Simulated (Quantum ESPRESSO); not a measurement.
# CoIr (R-3m) in Quantum ESPRESSO: a series of runs

One crystal, CoIr, is run at these levels: LDA; tasks: single point, equation of state.

Everything below comes from runs of Quantum ESPRESSO 7.5. Logs are shortened: lines on timing, memory, paths and dates and some standing lists are left out, and cuts for length are marked.

## (1) The structure

The structure is trigonal, space group R-3m (No. 166). The conventional cell has a = 2.648 Å, b = 2.648 Å, c = 12.494 Å, α = 90.00°, β = 90.00°, γ = 120.00°. Ir (site symmetry -3m) has 6 Co at 2.58 Å and 6 Ir at 2.65 Å as nearest neighbours. Co (site symmetry -3m) has 6 Ir at 2.58 Å and 6 Co at 2.65 Å as nearest neighbours.

The cell comes from a database or a generator and needn't be the stable form of this composition.

## (2) Single point, LDA, collinear spin, ferromagnetic start, 11.89 Å³/atom

Contents of pw.in:

```
&CONTROL
  calculation = 'scf'
  prefix = 'pwscf'
  outdir = './tmp'
  pseudo_dir = './pseudo'
  tprnfor = .true.
  tstress = .true.
  disk_io = 'nowf'
/
&SYSTEM
  ibrav = 0
  nat = 2
  ntyp = 2
  ecutwfc = 56
  ecutrho = 448
  nbnd = 27
  occupations = 'smearing'
  smearing = 'fd'
  degauss = 0.00367493
  nspin = 2
  starting_magnetization(1) = 0.04
  starting_magnetization(2) = 0.1176
/
&ELECTRONS
  conv_thr = 4d-10
  electron_maxstep = 120
  mixing_beta = 0.3
/
ATOMIC_SPECIES
Ir   192.2170 ir_lda_v1.2.uspp.F.UPF
Co    58.9332 co_lda_v1.2.uspp.F.UPF
CELL_PARAMETERS angstrom
   1.2971796343    0.7489270110    4.0797559085
  -1.2971796343    0.7489270110    4.0797559085
   0.0000000000   -1.4978540222    4.0797559085
ATOMIC_POSITIONS crystal
Ir     0.5000000000    0.5000000000    0.5000000000
Co     0.0000000000    0.0000000000    0.0000000000
K_POINTS automatic
10 10 10 0 0 0
```

Potentials or basis: GBRV 1.5 LDA.

The run is started by

```console
OMP_NUM_THREADS=1 mpirun -n 2 pw.x -nk 2 -in pw.in > pw.out
```

pw.out:

```text
This program is part of the open-source Quantum ESPRESSO suite
     for quantum simulation of materials; please cite
         "P. Giannozzi et al., J. Phys.:Condens. Matter 21 395502 (2009);
         "P. Giannozzi et al., J. Phys.:Condens. Matter 29 465901 (2017);
         "P. Giannozzi et al., J. Chem. Phys. 152 154105 (2020);
     in publications or presentations arising from this work. More details at

     Message from routine setup:
     using ibrav=0 with symmetry is DISCOURAGED, use correct ibrav instead

     K-points division:     npool     =       2
     Subspace diagonalization in iterative solution of the eigenvalue problem:
     a serial algorithm will be used

     G-vector sticks info
     --------------------
     sticks:   dense  smooth     PW     G-vecs:    dense   smooth      PW
     Sum        1373     683    237                25743     9097    1845

     Using Slab Decomposition

     bravais-lattice index     =            0
     lattice parameter (alat)  =       8.2128  a.u.
     unit-cell volume          =     160.4803 (a.u.)^3
     number of atoms/cell      =            2
     number of atomic types    =            2
     number of electrons       =        32.00
     number of Kohn-Sham states=           27
     kinetic-energy cutoff     =      56.0000  Ry
     charge density cutoff     =     448.0000  Ry
     scf convergence threshold =      4.0E-10
     mixing beta               =       0.3000
     number of iterations used =            8  plain     mixing
     Exchange-correlation= SLA  PZ   NOGX NOGC
                           (   1   1   0   0   0   0   0)

     celldm(1)=   8.212806  celldm(2)=   0.000000  celldm(3)=   0.000000
     celldm(4)=   0.000000  celldm(5)=   0.000000  celldm(6)=   0.000000

     crystal axes: (cart. coord. in units of alat)
               a(1) = (   0.298475   0.172324   0.938732 )
               a(2) = (  -0.298475   0.172324   0.938732 )
               a(3) = (   0.000000  -0.344649   0.938732 )

     reciprocal axes: (cart. coord. in units 2 pi/alat)
               b(1) = (  1.675184  0.967168  0.355089 )
               b(2) = ( -1.675184  0.967168  0.355089 )
               b(3) = (  0.000000 -1.934336  0.355089 )

     PseudoPot. # 1 for Ir read from file:
     ir_lda_v1.2.uspp.F.UPF
     Pseudo is Ultrasoft + core correction, Zval = 15.0
     Generated by new atomic code, or converted to UPF format
     Using radial grid of  983 points,  7 beta functions with:
                l(1) =   0
                l(2) =   0
                l(3) =   1
                l(4) =   1
                l(5) =   1
                l(6) =   2
                l(7) =   2
     Q(r) pseudized with  8 coefficients,  rinner =    1.400   1.400   1.400
                                                       1.400   1.400

     PseudoPot. # 2 for Co read from file:
     co_lda_v1.2.uspp.F.UPF
     Pseudo is Ultrasoft + core correction, Zval = 17.0
     Generated by new atomic code, or converted to UPF format
     Using radial grid of  863 points,  6 beta functions with:
                l(1) =   0
                l(2) =   0
                l(3) =   1
                l(4) =   1
                l(5) =   2
                l(6) =   2
     Q(r) pseudized with  8 coefficients,  rinner =    1.200   1.200   1.200
                                                       1.200   1.200

     atomic species   valence    mass     pseudopotential
     Ir               15.00   192.21700     Ir( 1.00)
     Co               17.00    58.93320     Co( 1.00)

     Starting magnetic structure
     atomic species   magnetization
     Ir              0.040
     Co              0.118

     12 Sym. Ops., with inversion, found

   Cartesian axes

     site n.     atom                  positions (alat units)
         1        Ir     tau(   1) = (   0.0000000  -0.0000000   1.4080975  )
         2        Co     tau(   2) = (   0.0000000   0.0000000   0.0000000  )

     number of k points=   116  Fermi-Dirac smearing, width (Ry)=  0.0037

     Number of k-points >= 100: set verbosity='high' to print them.

     Dense  grid:    25743 G-vectors     FFT dimensions: (  60,  60,  60)

     Smooth grid:     9097 G-vectors     FFT dimensions: (  40,  40,  40)

     Check: negative core charge=   -0.000015
     Generating pointlists ...
     new r_m :   0.2402 (alat units)  1.9727 (a.u.) for type    1
     new r_m :   0.2402 (alat units)  1.9727 (a.u.) for type    2

     Initial potential from superposition of free atoms

     starting charge      30.5000, renormalised to      32.0000

     negative rho (up, down):  1.936E-01 1.787E-01
     Starting wfcs are   25 randomized atomic wfcs +    2 random wfcs

     Self-consistent Calculation

     iteration #  1     ecut=    56.00 Ry     beta= 0.30
     Davidson diagonalization with overlap
     ethr =  1.00E-02,  avg # of iterations =  5.7

     negative rho (up, down):  1.779E-01 1.659E-01

[... 64 lines left out ...]
     absolute magnetization    =     1.38 Bohr mag/cell

     iteration #  7     ecut=    56.00 Ry     beta= 0.30
     Davidson diagonalization with overlap
     ethr =  1.69E-06,  avg # of iterations =  3.6

     negative rho (up, down):  1.562E-01 1.503E-01

     total energy              =    -480.22140930 Ry
     estimated scf accuracy    <       0.02748582 Ry

     total magnetization       =     1.16 Bohr mag/cell
     absolute magnetization    =     1.26 Bohr mag/cell

     iteration #  8     ecut=    56.00 Ry     beta= 0.30
     Davidson diagonalization with overlap
     ethr =  1.69E-06,  avg # of iterations =  2.0

     negative rho (up, down):  1.557E-01 1.505E-01

     total energy              =    -480.22246821 Ry
     estimated scf accuracy    <       0.00135046 Ry

     total magnetization       =     1.19 Bohr mag/cell
     absolute magnetization    =     1.28 Bohr mag/cell

     iteration #  9     ecut=    56.00 Ry     beta= 0.30
     Davidson diagonalization with overlap
     ethr =  1.69E-06,  avg # of iterations =  1.0

     negative rho (up, down):  1.551E-01 1.513E-01

     total energy              =    -480.22242774 Ry
     estimated scf accuracy    <       0.00094315 Ry

     total magnetization       =     1.14 Bohr mag/cell
     absolute magnetization    =     1.24 Bohr mag/cell

     iteration # 10     ecut=    56.00 Ry     beta= 0.30
     Davidson diagonalization with overlap
     ethr =  1.69E-06,  avg # of iterations =  1.1
[... 25 lines left out ...]
     negative rho (up, down):  1.551E-01 1.511E-01

     total energy              =    -480.22260591 Ry
     estimated scf accuracy    <       0.00000149 Ry

     total magnetization       =     1.04 Bohr mag/cell
     absolute magnetization    =     1.12 Bohr mag/cell

     iteration # 13     ecut=    56.00 Ry     beta= 0.30
     Davidson diagonalization with overlap
     ethr =  4.64E-09,  avg # of iterations =  2.1

     negative rho (up, down):  1.552E-01 1.510E-01

     total energy              =    -480.22261725 Ry
     estimated scf accuracy    <       0.00000211 Ry

     total magnetization       =     1.02 Bohr mag/cell
     absolute magnetization    =     1.10 Bohr mag/cell

     iteration # 14     ecut=    56.00 Ry     beta= 0.30
     Davidson diagonalization with overlap
     ethr =  4.64E-09,  avg # of iterations =  2.0

     negative rho (up, down):  1.552E-01 1.510E-01

     total energy              =    -480.22262245 Ry
     estimated scf accuracy    <       0.00000003 Ry

     total magnetization       =     1.03 Bohr mag/cell
     absolute magnetization    =     1.11 Bohr mag/cell

     iteration # 15     ecut=    56.00 Ry     beta= 0.30
     Davidson diagonalization with overlap
     ethr =  1.00E-10,  avg # of iterations =  2.0

     negative rho (up, down):  1.552E-01 1.510E-01

     total energy              =    -480.22262245 Ry
     estimated scf accuracy    <       0.00000002 Ry

     total magnetization       =     1.03 Bohr mag/cell
     absolute magnetization    =     1.11 Bohr mag/cell

     iteration # 16     ecut=    56.00 Ry     beta= 0.30
     Davidson diagonalization with overlap
     ethr =  7.47E-11,  avg # of iterations =  1.3

     negative rho (up, down):  1.552E-01 1.510E-01

     total energy              =    -480.22262245 Ry
     estimated scf accuracy    <       0.00000001 Ry

     total magnetization       =     1.03 Bohr mag/cell
     absolute magnetization    =     1.11 Bohr mag/cell

     iteration # 17     ecut=    56.00 Ry     beta= 0.30
     Davidson diagonalization with overlap
     ethr =  4.61E-11,  avg # of iterations =  1.2

     negative rho (up, down):  1.552E-01 1.510E-01

     total energy              =    -480.22262246 Ry
     estimated scf accuracy    <          3.9E-09 Ry

     total magnetization       =     1.03 Bohr mag/cell
     absolute magnetization    =     1.11 Bohr mag/cell

     iteration # 18     ecut=    56.00 Ry     beta= 0.30
     Davidson diagonalization with overlap
     ethr =  1.21E-11,  avg # of iterations =  1.0

     negative rho (up, down):  1.553E-01 1.510E-01

     Magnetic moment per site  (integrated on atomic sphere of radius R)
     atom   1 (R=0.240)  charge= 12.2607  magn=  0.0838
     atom   2 (R=0.240)  charge= 15.7966  magn=  0.9783

     End of self-consistent calculation

     Number of k-points >= 100: set verbosity='high' to print the bands.

     the Fermi energy is    22.9909 ev

!    total energy              =    -480.22262246 Ry
     estimated scf accuracy    <          6.6E-11 Ry
     smearing contrib. (-TS)   =      -0.00137376 Ry
     internal energy E=F+TS    =    -480.22124871 Ry

     The total energy is F=E-TS. E is the sum of the following terms:
     one-electron contribution =    -162.60675669 Ry
     hartree contribution      =     108.36266441 Ry
     xc contribution           =     -82.63746982 Ry
     ewald contribution        =    -343.33968661 Ry

     total magnetization       =     1.03 Bohr mag/cell
     absolute magnetization    =     1.11 Bohr mag/cell

     convergence has been achieved in  18 iterations

     negative rho (up, down):  1.553E-01 1.510E-01

     Forces acting on atoms (cartesian axes, Ry/au):

     atom    1 type  1   force =    -0.00000000   -0.00000000    0.00000000
     atom    2 type  2   force =     0.00000000    0.00000000   -0.00000000

     Total force =     0.000000     Total SCF correction =     0.000000

     Computing stress (Cartesian axis) and pressure

     negative rho (up, down):  1.553E-01 1.510E-01
          total   stress  (Ry/bohr**3)                   (kbar)     P=       49.05
   0.00038592  -0.00000000  -0.00000000           56.77       -0.00       -0.00
  -0.00000000   0.00038592   0.00000000           -0.00       56.77        0.00
   0.00000000   0.00000000   0.00022839            0.00        0.00       33.60

=------------------------------------------------------------------------------=
   JOB DONE.
=------------------------------------------------------------------------------=
```

Run time: 3.2 min. Hardware: 2 MPI ranks of Arm Neoverse V1, shared host; peak memory 0.36 GiB.

Results:

```yaml
Free_energy: -6533.7616 eV
Pressure: 4.9 GPa
Band_gap_on_the_k_mesh: none (metal or under the smearing width)
Net_moment: 1.03 μB per cell
Absolute_moment: 1.11 μB per cell
Site_moments: Ir +0.08; Co +0.98 μB
Valence_electrons_inside_the_program's_atomic_spheres: Ir 12.26; Co 15.80
```

## (3) Single point, LDA, collinear spin, ferromagnetic start, 12.14 Å³/atom

Edit pw.in of step 2 so:

```diff
@@ -32,5 +32,5 @@
 CELL_PARAMETERS angstrom
-   1.2971796343    0.7489270110    4.0797559085
-  -1.2971796343    0.7489270110    4.0797559085
-   0.0000000000   -1.4978540222    4.0797559085
+   1.3063150032    0.7542013187    4.1084875306
+  -1.3063150032    0.7542013187    4.1084875306
+   0.0000000000   -1.5084026375    4.1084875306
 ATOMIC_POSITIONS crystal
```

Potentials or basis: GBRV 1.5 LDA.

The run is started by

```console
OMP_NUM_THREADS=1 mpirun -n 2 pw.x -nk 2 -in pw.in > pw.out
```

Wall time 3.3 min (2 MPI ranks of Arm Neoverse V1, shared host); peak memory 0.38 GiB.

The run converged. Its results:

```yaml
Free_energy: -6533.7681 eV
Pressure: -1.9 GPa
Band_gap_on_the_k_mesh: none (metal or under the smearing width)
Net_moment: 1.14 μB per cell
Absolute_moment: 1.23 μB per cell
Site_moments: Ir +0.09; Co +1.08 μB
Valence_electrons_inside_the_program's_atomic_spheres: Ir 12.30; Co 15.80
```

## (4) Single point, LDA, collinear spin, ferromagnetic start, 12.40 Å³/atom

Edit pw.in of step 3 so:

```diff
@@ -32,5 +32,5 @@
 CELL_PARAMETERS angstrom
-   1.3063150032    0.7542013187    4.1084875306
-  -1.3063150032    0.7542013187    4.1084875306
-   0.0000000000   -1.5084026375    4.1084875306
+   1.3153243569    0.7594028715    4.1368228227
+  -1.3153243569    0.7594028715    4.1368228227
+   0.0000000000   -1.5188057430    4.1368228227
 ATOMIC_POSITIONS crystal
```

The run is started by

```console
OMP_NUM_THREADS=1 mpirun -n 2 pw.x -nk 2 -in pw.in > pw.out
```

Wall time 3.1 min (2 MPI ranks of Arm Neoverse V1, shared host); peak memory 0.4 GiB.

Results (log left out):

| Property | Result |
| --- | --- |
| Free energy | -6533.7547 eV |
| Pressure | -7.6 GPa |
| Band gap on the k mesh | none (metal or under the smearing width) |
| Net moment | 1.32 μB per cell |
| Absolute moment | 1.42 μB per cell |
| Site moments | Ir +0.12; Co +1.23 μB |
| Valence electrons inside the program's atomic spheres | Ir 12.35; Co 15.81 |

## (5) Single point, LDA, collinear spin, ferromagnetic start, 12.65 Å³/atom

Edit pw.in of step 4 so:

```diff
@@ -32,5 +32,5 @@
 CELL_PARAMETERS angstrom
-   1.3153243569    0.7594028715    4.1368228227
-  -1.3153243569    0.7594028715    4.1368228227
-   0.0000000000   -1.5188057430    4.1368228227
+   1.3242119532    0.7645341276    4.1647751762
+  -1.3242119532    0.7645341276    4.1647751762
+   0.0000000000   -1.5290682553    4.1647751762
 ATOMIC_POSITIONS crystal
```

The run is started by

```console
OMP_NUM_THREADS=1 mpirun -n 2 pw.x -nk 2 -in pw.in > pw.out
```

Run time: 3 min. Hardware: 2 MPI ranks of Arm Neoverse V1, shared host; peak memory 0.38 GiB.

The run converged. Its results:

```
Free energy                                           : -6533.7258 eV
Pressure                                              : -12.0 GPa
Band gap on the k mesh                                : none (metal or under the smearing width)
Net moment                                            : 1.56 μB per cell
Absolute moment                                       : 1.67 μB per cell
Site moments                                          : Ir +0.17; Co +1.43 μB
Valence electrons inside the program's atomic spheres : Ir 12.39; Co 15.81
```

## (6) Single point, LDA, collinear spin, ferromagnetic start, 12.90 Å³/atom

Edit pw.in of step 5 so:

```diff
@@ -32,5 +32,5 @@
 CELL_PARAMETERS angstrom
-   1.3242119532    0.7645341276    4.1647751762
-  -1.3242119532    0.7645341276    4.1647751762
-   0.0000000000   -1.5290682553    4.1647751762
+   1.3329818244    0.7695974151    4.1923572726
+  -1.3329818244    0.7695974151    4.1923572726
+   0.0000000000   -1.5391948303    4.1923572726
 ATOMIC_POSITIONS crystal
```

Potentials or basis: GBRV 1.5 LDA.

The run is started by

```console
OMP_NUM_THREADS=1 mpirun -n 2 pw.x -nk 2 -in pw.in > pw.out
```

It took 4.3 min on 2 MPI ranks of Arm Neoverse V1, shared host; peak memory 0.38 GiB.

Results (log left out):

```
Free energy                                           : -6533.6826 eV
Pressure                                              : -16.6 GPa
Band gap on the k mesh                                : none (metal or under the smearing width)
Net moment                                            : 1.69 μB per cell
Absolute moment                                       : 1.81 μB per cell
Site moments                                          : Ir +0.20; Co +1.54 μB
Valence electrons inside the program's atomic spheres : Ir 12.43; Co 15.82
```

## (7) Single point, LDA, collinear spin, ferromagnetic start, 13.16 Å³/atom

Edit pw.in of step 6 so:

```diff
@@ -32,5 +32,5 @@
 CELL_PARAMETERS angstrom
-   1.3329818244    0.7695974151    4.1923572726
-  -1.3329818244    0.7695974151    4.1923572726
-   0.0000000000   -1.5391948303    4.1923572726
+   1.3416377930    0.7745949409    4.2195811346
+  -1.3416377930    0.7745949409    4.2195811346
+   0.0000000000   -1.5491898819    4.2195811346
 ATOMIC_POSITIONS crystal
```

The run is started by

```console
OMP_NUM_THREADS=1 mpirun -n 2 pw.x -nk 2 -in pw.in > pw.out
```

Run time: 4.1 min. Hardware: 2 MPI ranks of Arm Neoverse V1, shared host; peak memory 0.38 GiB.

It converged, with:

```yaml
Free_energy: -6533.6255 eV
Pressure: -20.8 GPa
Band_gap_on_the_k_mesh: none (metal or under the smearing width)
Net_moment: 1.78 μB per cell
Absolute_moment: 1.90 μB per cell
Site_moments: Ir +0.22; Co +1.60 μB
Valence_electrons_inside_the_program's_atomic_spheres: Ir 12.47; Co 15.82
```

## (8) Single point, LDA, collinear spin, ferromagnetic start, 13.41 Å³/atom

Edit pw.in of step 7 so:

```diff
@@ -32,5 +32,5 @@
 CELL_PARAMETERS angstrom
-   1.3416377930    0.7745949409    4.2195811346
-  -1.3416377930    0.7745949409    4.2195811346
-   0.0000000000   -1.5491898819    4.2195811346
+   1.3501834871    0.7795287997    4.2464581722
+  -1.3501834871    0.7795287997    4.2464581722
+   0.0000000000   -1.5590575995    4.2464581722
 ATOMIC_POSITIONS crystal
```

The run is started by

```console
OMP_NUM_THREADS=1 mpirun -n 2 pw.x -nk 2 -in pw.in > pw.out
```

Run time: 4.2 min. Hardware: 2 MPI ranks of Arm Neoverse V1, shared host; peak memory 0.4 GiB.

The run converged. Its results:

```yaml
Free_energy: -6533.5559 eV
Pressure: -24.5 GPa
Band_gap_on_the_k_mesh: none (metal or under the smearing width)
Net_moment: 1.86 μB per cell
Absolute_moment: 1.98 μB per cell
Site_moments: Ir +0.24; Co +1.66 μB
Valence_electrons_inside_the_program's_atomic_spheres: Ir 12.50; Co 15.83
```

## (9) Equation of state, LDA, collinear spin, ferromagnetic start

Potentials or basis: GBRV 1.5 LDA.

No new run: the results of the series are fitted here.

Results:

```yaml
Equilibrium_volume: 12.09 Å³/atom
Bulk_modulus_at_fixed_shape_and_positions: 280 GPa
Pressure_derivative_of_the_bulk_modulus: "3.9 (rough: it moves with the points fitted)"
```

Energy against volume, from the lowest point:
```csv
volume (Å³/atom),energy (meV/atom)
11.890,3.21
12.143,0.00
12.396,6.68
12.649,21.13
12.902,42.73
13.155,71.26
13.408,106.08
```

Caveat: the cell was scaled at fixed shape and fractional positions, which overstates the stiffness of a crystal with free parameters, most of all of layers and chains.
